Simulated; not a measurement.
# CH₅AlO₂: a spread of methods and bases

Aim: run CH₅AlO₂ under a spread of inputs, and see what each costs and gives.

The runs use an electronic-structure code, Gaussian basis; the settings change from run to run.

## 1. The relaxed structure

The geometry comes from an earlier relaxation with PBE0-D4 in a triple-zeta def2 set; it is a stationary point, not always the lowest conformer.

9 atoms, charge 0, spin multiplicity 1.

Atoms are counted from 1 here; the program's logs count them from 0.

Bond lengths: C1–Al2 1.933 Å, C1–H5 1.094 Å, C1–H6 1.092 Å, C1–H7 1.093 Å, Al2–O3 1.698 Å, Al2–O4 1.698 Å, O3–H8 0.954 Å, O4–H9 0.955 Å. Angles: Al2–C1–H5 110.9°, Al2–C1–H6 111.7°, Al2–C1–H7 111.0°, H5–C1–H6 108.1°, H5–C1–H7 106.7°, H6–C1–H7 108.3°, C1–Al2–O3 118.6°, C1–Al2–O4 119.1°, O3–Al2–O4 122.3°, Al2–O3–H8 125.6°, Al2–O4–H9 125.4°.

Geometry (Å):

```xyz
9

C    -0.04853    1.08690   -1.05315
Al    0.02274   -0.29985    0.29211
O     1.02741   -1.64161    0.02372
O    -0.91863   -0.13671    1.69555
H    -0.44928    0.69783   -1.99362
H    -0.67633    1.92252   -0.73776
H     0.95090    1.47236   -1.27277
H     1.13564   -2.38226    0.61590
H    -0.95531   -0.76538    2.41291
```

## 2. B2GP-PLYP/6-31++G**

Set apart from the defaults: a grid of angular degree 47, the search for lower states set to light.

in.yaml

```yaml
crystal:
  periodic: [false, false, false]
  atoms:
    - {symbol: C, position_ang: [-0.048532, 1.086897, -1.053153]}
    - {symbol: Al, position_ang: [0.022737, -0.299849, 0.292109]}
    - {symbol: O, position_ang: [1.027406, -1.641608, 0.023725]}
    - {symbol: O, position_ang: [-0.918634, -0.136706, 1.695555]}
    - {symbol: H, position_ang: [-0.449279, 0.697827, -1.993619]}
    - {symbol: H, position_ang: [-0.676326, 1.922521, -0.737759]}
    - {symbol: H, position_ang: [0.950901, 1.472359, -1.272774]}
    - {symbol: H, position_ang: [1.135639, -2.382262, 0.615903]}
    - {symbol: H, position_ang: [-0.955312, -0.765378, 2.412915]}
basis:
  gaussian: {orbitals: "6-31++G**", final_grid: {core_spheres: 20, valence_spheres: 16, degree: 47}}
hamiltonian: {xc: {name: B2GP-PLYP}}
scf: {lower_state_search: light}
```

Run with:

```console
dft run in.yaml --threads 4 --pin off --events-out ev --progress --plain --max-ram 10444MiB
```

Standard output:

```text
Functional definition: B2GP-PLYP
  name "B2GP-PLYP"
  cite "Karton, Tarnopolsky, Lamère, Schatz & Martin, J. Phys. Chem. A 112, 12868 (2008) doi:10.1021/jp801805p"
  cite "Becke, Phys. Rev. A 38, 3098 (1988) doi:10.1103/PhysRevA.38.3098"
  cite "Lee, Yang & Parr, Phys. Rev. B 37, 785 (1988) doi:10.1103/PhysRevB.37.785"
  parameter a = 0.65
  parameter c = 0.36
  exchange = (1 - a)*b88_x + a*exact_x
  correlation = (1 - c)*lyp_c + c*(mp2_os + mp2_ss)
967 factors; integrals over basis functions are off by at most 1.1e-3 eV
mean field evaluation 1: about -11786.1988 eV, gradient 7.2e1 eV
mean field evaluation 2: about -11786.2224 eV, gradient 7.2e1 eV
mean field evaluation 4: about -11795.7287 eV, gradient 5.7e0 eV
mean field evaluation 8: about -11795.8048 eV, gradient 1.3e-1 eV
mean field evaluation 16: about -11795.8049 eV, gradient 1.6e-5 eV
mean field -11795.80491905 eV, -433.4878352912 hartree, gradient 3.6e-6 eV, S^2 0.000000; 0 other end points of the search recorded, 0 dependent functions left out
8 core orbitals not correlated: weight in the atoms' cores, before any rotation towards them, 1.000 or more for the frozen orbitals, at most 0.000 for the correlated occupied ones
reference -11795.80508291 eV, -433.4878413132 hartree; 12, 12 occupied and 90, 90 virtual orbitals, 967 factors
second order -18.53068555 eV of doubles, -0.00000000 eV of singles
Total energy: -11802.47612971 eV, -433.7329977611 hartree
```

Run time: 2.3 s. Hardware: 4 threads of Arm Neoverse V1, shared host.

## 3. PBEsol/def2-TZVPD

Options: charge -1, multiplicity 2, restricted open-shell orbitals, atoms shaken by 0.15 Å, D3(BJ) with three-body dispersion, high accuracy.

in.yaml

```yaml
crystal:
  periodic: [false, false, false]
  atoms:
    - {symbol: C, position_ang: [-0.278427, 1.256047, -1.179681]}
    - {symbol: Al, position_ang: [-0.212554, -0.347489, 0.369313]}
    - {symbol: O, position_ang: [0.772539, -1.820254, -0.022307]}
    - {symbol: O, position_ang: [-0.717978, -0.307529, 1.654914]}
    - {symbol: H, position_ang: [-0.626417, 0.428191, -1.875997]}
    - {symbol: H, position_ang: [-0.613275, 1.920721, -0.831715]}
    - {symbol: H, position_ang: [1.021844, 1.536030, -1.276178]}
    - {symbol: H, position_ang: [1.256466, -2.337146, 0.638564]}
    - {symbol: H, position_ang: [-1.018243, -0.799690, 2.273973]}
basis:
  gaussian: {orbitals: def2-TZVPD}
total_charge: -1
magnetization: {spin_polarized: false, initial_magnetization: 1}
hamiltonian: {xc: {name: PBEsol}, dispersion: d3bjatm}
accuracy: high
output: {forces: true}
```

Launched as before.

Standard output:

```text
Functional definition: PBEsol
  name "PBEsol"
  cite "Perdew et al., Phys. Rev. Lett. 100, 136406 (2008) doi:10.1103/PhysRevLett.100.136406"
  cite "Perdew, Burke & Ernzerhof, Phys. Rev. Lett. 77, 3865 (1996) doi:10.1103/PhysRevLett.77.3865"
  parent pbesol
  exchange = pbesol_x
  correlation = pbesol_c
3340 factors; integrals over basis functions are off by at most 3.7e-9 eV
mean field evaluation 1: about -11751.7631 eV, gradient 8.5e1 eV
mean field evaluation 2: about -11751.7588 eV, gradient 8.5e1 eV
mean field evaluation 4: about -11765.6610 eV, gradient 2.2e1 eV
mean field evaluation 8: about -11767.2125 eV, gradient 8.4e-1 eV
mean field evaluation 16: about -11767.2138 eV, gradient 2.9e-3 eV
mean field evaluation 32: about -11767.2138 eV, gradient 1.1e-7 eV
mean field evaluation 64: about -11709.8907 eV, gradient 7.8e1 eV
mean field -11767.21380010 eV, -432.4371310496 hartree, gradient 3.3e-8 eV, S^2 0.750000; 3 other end points of the search recorded, 0 dependent functions left out
the calculation of the forces begins
reference -11767.21380418 eV, -432.4371311996 hartree; 21, 20 occupied and 184, 185 virtual orbitals, 3340 factors
Total energy: -11767.26582695 eV, -432.4390430013 hartree
Atom 0 at    -0.278427     1.256047    -1.179681 Å, force    13.192319   -19.096231    -7.370890 eV/Å
Atom 1 at    -0.212554    -0.347489     0.369313 Å, force     8.193459    -0.630729   -19.406919 eV/Å
Atom 2 at     0.772539    -1.820254    -0.022307 Å, force    -0.556649     1.224201    -0.621501 eV/Å
Atom 3 at    -0.717978    -0.307529     1.654914 Å, force    -4.276054     5.705364    11.674266 eV/Å
Atom 4 at    -0.626417     0.428191    -1.875997 Å, force     0.072220     1.764201     0.090481 eV/Å
Atom 5 at    -0.613275     1.920721    -0.831715 Å, force    -9.735355    17.019544     8.246364 eV/Å
Atom 6 at     1.021844     1.536030    -1.276178 Å, force    -3.510092    -1.031481    -0.092066 eV/Å
Atom 7 at     1.256466    -2.337146     0.638564 Å, force    -0.087274     0.035112     0.354657 eV/Å
Atom 8 at    -1.018243    -0.799690     2.273973 Å, force    -3.292573    -4.989981     7.125608 eV/Å
Dipole moment:     0.138039     0.297827     0.070103 e Å
```

It took 16 s on 4 threads of Arm Neoverse V1, shared host; peak memory 1.2 GiB.

Largest force 24.352 eV/Å.

## 4. LC-wPBE/cc-pVDZ

Set apart from the defaults: charge +1, multiplicity 2.

in.yaml

```yaml
crystal:
  periodic: [false, false, false]
  atoms:
    - {symbol: C, position_ang: [-0.048532, 1.086897, -1.053153]}
    - {symbol: Al, position_ang: [0.022737, -0.299849, 0.292109]}
    - {symbol: O, position_ang: [1.027406, -1.641608, 0.023725]}
    - {symbol: O, position_ang: [-0.918634, -0.136706, 1.695555]}
    - {symbol: H, position_ang: [-0.449279, 0.697827, -1.993619]}
    - {symbol: H, position_ang: [-0.676326, 1.922521, -0.737759]}
    - {symbol: H, position_ang: [0.950901, 1.472359, -1.272774]}
    - {symbol: H, position_ang: [1.135639, -2.382262, 0.615903]}
    - {symbol: H, position_ang: [-0.955312, -0.765378, 2.412915]}
basis:
  gaussian: {orbitals: cc-pVDZ}
total_charge: 1
magnetization: {spin_polarized: true, initial_magnetization: 1}
hamiltonian: {xc: {name: LC-wPBE}}
```

Same command.

Standard output:

```text
Functional definition: LC-wPBE
  name "LC-wPBE"
  cite "Vydrov & Scuseria, J. Chem. Phys. 125, 234109 (2006) doi:10.1063/1.2409292"
  cite "Heyd & Scuseria, J. Chem. Phys. 120, 7274 (2004) doi:10.1063/1.1668634"
  cite "Ernzerhof & Perdew, J. Chem. Phys. 109, 3313 (1998) doi:10.1063/1.476928"
  cite "Perdew, Burke & Ernzerhof, Phys. Rev. Lett. 77, 3865 (1996) doi:10.1103/PhysRevLett.77.3865"
  parent pbe
  parameter omega = 0.4/bohr
  exchange = pbe_x_sr(omega) + exact_x_lr(omega)
  correlation = pbe_c
993 factors; their error is unknown
326 factors; integrals over basis functions are off by at most 1.8e-5 eV
mean field evaluation 1: about -11781.2949 eV, gradient 6.5e1 eV
mean field evaluation 2: about -11766.9425 eV, gradient 8.7e1 eV
mean field evaluation 4: about -11796.1066 eV, gradient 4.1e0 eV
mean field evaluation 8: about -11796.2055 eV, gradient 1.4e-1 eV
mean field evaluation 16: about -11796.1553 eV, gradient 1.1e-3 eV
mean field evaluation 32: about -11795.2832 eV, gradient 1.1e1 eV
mean field -11796.15533008 eV, -433.5007126591 hartree, gradient 2.6e-5 eV, S^2 0.752719; 6 other end points of the search recorded, 0 dependent functions left out
reference -11796.15533008 eV, -433.5007126594 hartree; 20, 19 occupied and 65, 66 virtual orbitals, 993 factors
Total energy: -11796.15533008 eV, -433.5007126594 hartree
```

It took 3.9 s on 4 threads of Arm Neoverse V1, shared host.

⟨S²⟩ 0.753.

## 5. BLYP/cc-pVTZ-DK

Set apart from the defaults: a grid of angular degree 23, finite nuclei, D3(BJ) dispersion.

in.yaml: that of step 4 with these lines changed.

```diff
@@ -13,5 +13,4 @@
 basis:
-  gaussian: {orbitals: cc-pVDZ}
-total_charge: 1
-magnetization: {spin_polarized: true, initial_magnetization: 1}
-hamiltonian: {xc: {name: LC-wPBE}}
+  gaussian: {orbitals: cc-pVTZ-DK, final_grid: {core_spheres: 8, valence_spheres: 7, degree: 23}, nuclear_model: gaussian}
+hamiltonian: {xc: {name: BLYP}, dispersion: d3bj}
+output: {forces: true}
```

The command is unchanged.

Standard output:

```text
Functional definition: BLYP
  name "BLYP"
  cite "Becke, Phys. Rev. A 38, 3098 (1988) doi:10.1103/PhysRevA.38.3098"
  cite "Lee, Yang & Parr, Phys. Rev. B 37, 785 (1988) doi:10.1103/PhysRevB.37.785"
  parameter beta = 0.0042
  parameter a = 0.04918
  parameter b = 0.132
  parameter c = 0.2533
  parameter d = 0.349
  exchange = b88_x(beta = beta)
  correlation = lyp_c(a = a, b = b, c = c, d = d)
1069 factors; their error is unknown
mean field evaluation 1: about -11805.4085 eV, gradient 1.2e2 eV
mean field evaluation 2: about -11722.7993 eV, gradient 2.2e2 eV
mean field evaluation 4: about -11828.1634 eV, gradient 2.4e1 eV
mean field evaluation 8: about -11829.4223 eV, gradient 5.6e-2 eV
mean field evaluation 16: about -11829.3963 eV, gradient 1.8e-5 eV
mean field -11829.39632836 eV, -434.7222968143 hartree, gradient 1.8e-5 eV, S^2 0.000000; 0 other end points of the search recorded, 0 dependent functions left out
the calculation of the forces begins
reference -11829.39665027 eV, -434.7223086444 hartree; 20, 20 occupied and 174, 174 virtual orbitals, 1069 factors
Total energy: -11829.67588675 eV, -434.7325703959 hartree
Relativity: scalar
Atom 0 at    -0.048532     1.086897    -1.053153 Å, force    -0.006978     0.100531    -0.094750 eV/Å
Atom 1 at     0.022737    -0.299849     0.292109 Å, force    -0.015567     0.229955    -0.212996 eV/Å
Atom 2 at     1.027406    -1.641608     0.023725 Å, force     0.372438    -0.120725    -0.497360 eV/Å
Atom 3 at    -0.918634    -0.136706     1.695555 Å, force    -0.386130     0.471972     0.155016 eV/Å
Atom 4 at    -0.449279     0.697827    -1.993619 Å, force    -0.048422    -0.039472    -0.121466 eV/Å
Atom 5 at    -0.676326     1.922521    -0.737759 Å, force    -0.075328     0.101685     0.032300 eV/Å
Atom 6 at     0.950901     1.472359    -1.272774 Å, force     0.120649     0.057427    -0.032172 eV/Å
Atom 7 at     1.135639    -2.382262     0.615903 Å, force     0.071723    -0.440208     0.339548 eV/Å
Atom 8 at    -0.955312    -0.765378     2.412915 Å, force    -0.032383    -0.361165     0.431880 eV/Å
Dipole moment:     0.012006    -0.240565     0.229136 e Å
```

Run time: 1.1 s. Hardware: 4 threads of Arm Neoverse V1, shared host.

Largest force 0.633 eV/Å, dipole 1.60 D.

## 6. CAM-B3LYP/def2-SVP

This run has D3(BJ) with three-body dispersion.

in.yaml: that of step 5 with these lines changed.

```diff
@@ -13,4 +13,3 @@
 basis:
-  gaussian: {orbitals: cc-pVTZ-DK, final_grid: {core_spheres: 8, valence_spheres: 7, degree: 23}, nuclear_model: gaussian}
-hamiltonian: {xc: {name: BLYP}, dispersion: d3bj}
-output: {forces: true}
+  gaussian: {orbitals: def2-SVP}
+hamiltonian: {xc: {name: CAM-B3LYP}, dispersion: d3bjatm}
```

The command is unchanged.

Standard output:

```text
Functional definition: CAM-B3LYP
  name "CAM-B3LYP"
  cite "Yanai, Tew & Handy, Chem. Phys. Lett. 393, 51 (2004) doi:10.1016/j.cplett.2004.06.011"
  cite "Iikura, Tsuneda, Yanai & Hirao, J. Chem. Phys. 115, 3540 (2001) doi:10.1063/1.1383587"
  cite "Becke, Phys. Rev. A 38, 3098 (1988) doi:10.1103/PhysRevA.38.3098"
  cite "Lee, Yang & Parr, Phys. Rev. B 37, 785 (1988) doi:10.1103/PhysRevB.37.785"
  cite "Vosko, Wilk & Nusair, Can. J. Phys. 58, 1200 (1980) doi:10.1139/p80-159"
  parameter alpha = 0.19
  parameter beta = 0.46
  parameter omega = 0.33/bohr
  parameter ac = 0.81
  # Exact exchange under (alpha + beta erf(omega r))/r, Becke's under what is left of 1/r.
  exchange = (1 - alpha - beta)*b88_x + beta*b88_x_sr(omega) + alpha*exact_x + beta*exact_x_lr(omega)
  correlation = (1 - ac)*vwn5_c + ac*lyp_c
960 factors; their error is unknown
256 factors; integrals over basis functions are off by at most 9.5e-6 eV
mean field evaluation 1: about -11793.8621 eV, gradient 7.6e1 eV
mean field evaluation 2: about -11789.1217 eV, gradient 9.3e1 eV
mean field evaluation 4: about -11804.6644 eV, gradient 2.1e0 eV
mean field evaluation 8: about -11804.6721 eV, gradient 5.1e-2 eV
mean field evaluation 16: about -11804.7422 eV, gradient 5.1e-5 eV
mean field -11804.74224512 eV, -433.8162759666 hartree, gradient 5.1e-5 eV, S^2 0.000000; 0 other end points of the search recorded, 0 dependent functions left out
reference -11804.74235948 eV, -433.8162801690 hartree; 20, 20 occupied and 65, 65 virtual orbitals, 960 factors
Total energy: -11804.84705941 eV, -433.8201278207 hartree
```

It took 0.7 s on 4 threads of Arm Neoverse V1, shared host.

[end of part 1 of 2]
